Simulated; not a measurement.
The system is ZrB.

```
Zr B
1.0
     0.00000    2.32500    2.32500
     2.32500    0.00000    2.32500
     2.32500    2.32500    0.00000
Zr B
1 1
Direct
  0.00000 0.00000 0.00000
  0.50000 0.50000 0.50000
```

Below is the output of the program for this cell. Logs are shortened: lines on timing, memory, paths and dates and some standing lists are left out, and cuts for length are marked.

```text
Warning: RAYON_NUM_THREADS=2 ignored (pool sized by the plan → 2); use --threads N
Engine: dft, x86_64-unknown-linux-gnu
Pseudopotentials: kind: paw
Pseudopotential: Zr, paw, valence charge 12, recommended cutoff 420 eV (normal), Zr.paw
Pseudopotential: B, paw, valence charge 3, recommended cutoff 420 eV (normal), B.paw
Functional definition: PBE
  parameter kappa = 0.804
  parameter beta = 0.06672455060314922
  exchange = pbe_x(kappa = kappa, mu = beta*pi^2/3)
  correlation = pbe_c(beta = beta)
Crystal: 2 atoms, lattice volume = 25.136 Å³
Basis set: ecut = 420 eV, 531 PW (Γ), exchange–correlation on 48×48×48 points (8 copies of the dense FFT grid, shifted against one another)
Bands: 12, of which v1, the nominal top of the filled ones, is band 8 counted from 1 (7 counted from 0)
Symmetry: 48 space group operations
Space group: Fm-3m (ITA 225), of the structure as read, at distance tolerance 2.9e-5 Å
k-points: 47 of 1000
Non-local potential: Zr, projectors of the file, l = 0: 3, l = 1: 2, l = 2: 2, l = 3: 2
Non-local potential: B, projectors of the file, l = 0: 2, l = 1: 2, l = 2: 1
PAW form: soft (Blöchl's): semilocal exchange-correlation on the pseudo side does not see the compensation charge
PAW one-centre angular grid: Zr, 590 points (default); XC on 64 Gauss nodes
PAW one-centre angular grid: B, 110 points (default); XC on 64 Gauss nodes
Initial density: superposition of atomic densities (neutral atoms: chi_scale 0, normalization atom), corrected by the library's trained network
Initial wavefunctions: pseudopotential atomic-orbital guess
Functional: x = pbe(κ = 0.804, μ = 0.2195149727645171), c = pbe(β = 0.06672455060314922)
SCF iter   1: F=—  HF=-4340.119761 eV  |F-HF|=—  |Δ(HF+E_count)|=         —  Δρ=3.87e-3  dr2=3.58e-3  ethr=1.77e-3  ⟨swp⟩=5.4  Hψ=2868  notcnv=0
preconditioner: auto → none  [insulator: Δε(μ)=0.072 eV  Ē_g=18.345 eV  σ=0.027 eV  W_gap=0.83  n_scr=8 (ndim 8)  ℏωp=26.7 eV  f_vac=0.000  D(μ)=1.30/eV (n_scr^D=14)  ε∞_Penn≈3.1]
SCF iter   2: F=—  HF=-4340.118950 eV  |F-HF|=—  |Δ(HF+E_count)|=   8.10e-4  Δρ=1.68e-3  dr2=4.85e-4  ethr=2.39e-5  ⟨swp⟩=2.5  Hψ=1233  notcnv=0  defer=19
SCF iter   3: F=—  HF=-4340.118918 eV  |F-HF|=—  |Δ(HF+E_count)|=   3.28e-5  Δρ=4.30e-4  dr2=4.25e-5  ethr=3.24e-6  ⟨swp⟩=2.2  Hψ=705  notcnv=0  defer=19
SCF iter   4: F=—  HF=-4340.118914 eV  |F-HF|=—  |Δ(HF+E_count)|=   3.94e-6  Δρ=1.13e-4  dr2=3.79e-6  ethr=2.83e-7  ⟨swp⟩=2.1  Hψ=719  notcnv=0  defer=19
iter 5 did not close the SCF: its close was put off for the readings that it lacked (scf_convergence_deferred on its scf_iter line)
SCF iter   5: F=-4340.118913 eV  HF=-4340.118913 eV  |F-HF|=1.15e-8  |Δ(HF+E_count)|=   8.19e-7  Δρ=2.29e-5  dr2=4.89e-8  ethr=2.53e-8  ⟨swp⟩=2.1  Hψ=692  notcnv=0  defer=19
SCF iter   6: F=-4340.118913 eV  HF=-4340.118913 eV  |F-HF|=1.64e-11  |Δ(HF+E_count)|=   2.48e-8  Δρ=1.21e-6  dr2=2.12e-10  ethr=3.26e-10  ⟨swp⟩=3.7  Hψ=2204  notcnv=0
SCF 1 converged in 6 iterations: F = -4340.118913 eV  dr2 = 2.12e-10
  greatest PAW one-centre occupation: 0.996 electrons in one spin orbital (limit 2), on the Zr atom at site 0 (counted from 0), in its partial waves of l = 0
SCF converged after 6 iterations
Free energy (F): -4340.118913 eV
Harris-Foulkes:  -4340.118913 eV  (|F-HF|=1.64e-11)
Internal energy: -4340.118386 eV  (E = F + TS)
E sigma→0 (E₀):  -4340.118649 eV
Entropy (-TS):   -0.000527 eV (-0.264 meV/atom)
Fermi energy:    14.548876 eV
--- Per-component energies (eV) ---
  E_band       = -41.915117
  E_kinetic    = 388.573202
  E_local      = -561.297012  (includes V_loc(G=0)·N_el)
  E_nonlocal   = 92.669771
  E_hartree    = 177.340614
  E_xc         = -196.876847
  E_vxc        = -233.195121  (∫ρ·V_xc dr)
  E_paw        = -3032.901608  (= ΣΔE_a)
  E_vpaw       = -83.346962  (= ΣTr[D̂ρ^β])
  E_aug_tail   = 0.000018  (compensation charges beyond the density's cutoff)
  E_ewald      = -1207.626524
  E_smearing   = -0.000527  (= −TS)
  E_closure    = 0.000000  (closes the sum)
  Σ components = -4340.118913   (vs F -4340.118913, Δ=0.00e0)
--- Forces (eV/Å), atoms counted from 1 ---
  atom   1  Zr    -0.00000000     0.00000000     0.00000000
  atom   2  B      0.00000000    -0.00000000    -0.00000000
  max |Σ_I F_I| component: 4.60e-31 eV/Å
--- Stress (GPa, compression-positive) ---
       34.456698       0.000000       0.000000
        0.000000      34.456698      -0.000000
        0.000000       0.000000      34.456698
  P = ⅓ Tr σ = 34.4567 GPa (344.567 kbar)
--- Band table (eV; the first three rows and the last of 47) ---
  k-point 0: bands = ["-32.1992", "-9.9462", "-9.9462", "-9.9462", "6.2256", "16.4860", "16.4860", "16.4860", "18.2623", "18.2623", "18.3598", "18.3598"]
  k-point 1: bands = ["-32.1878", "-10.0445", "-9.9552", "-9.9552", "6.4980", "15.7133", "16.1787", "16.1787", "17.1560", "17.1560", "18.7377", "20.3109"]
  k-point 2: bands = ["-32.1579", "-10.2942", "-9.9788", "-9.9788", "7.2475", "14.3616", "14.9598", "14.9598", "17.6732", "17.6732", "19.2142", "22.5617"]
  k-point 46: bands = ["-32.0377", "-10.6281", "-10.4653", "-10.2889", "8.9211", "13.4763", "13.7436", "13.8622", "18.9825", "20.4601", "21.5095", "22.7164"]
```

Task: What input gives this log?

Result: Single point with PBE, no spin polarisation. The files as run (others can give the same):

input.yaml
```yaml
crystal:
  lattice:
    - [0.0, 2.325, 2.325]
    - [2.325, 0.0, 2.325]
    - [2.325, 2.325, 0.0]
  atoms:
    - { symbol: Zr, position: [0.0, 0.0, 0.0] }
    - { symbol: B, position: [0.5, 0.5, 0.5] }
hamiltonian:
  xc: pbe
  pseudopotentials: { kind: paw }
kpoints:
  mp_grid: { grid: [10, 10, 10] }
scf:
  occupations: { method: gaussian, width: 0.027 }
output:
  forces: true
  stress: true
  eigenvalues: true
```

Potentials or basis: built-in PAW.
Launch:
```console
$ dft run input.yaml --threads 2 --pin off --max-ram 5632MiB --backend cpu --events-out ev --progress --plain --runs-dir out
```

Caveat: the pressure on the cell as given is tens of GPa.

Timing: the PBE single point behind this (2 atoms in its input) took 0.51 s on 2 threads of Intel Xeon Platinum 8488C (Sapphire Rapids), with a peak memory of 0.36 GiB. The host was shared with other jobs. The program was a development build.
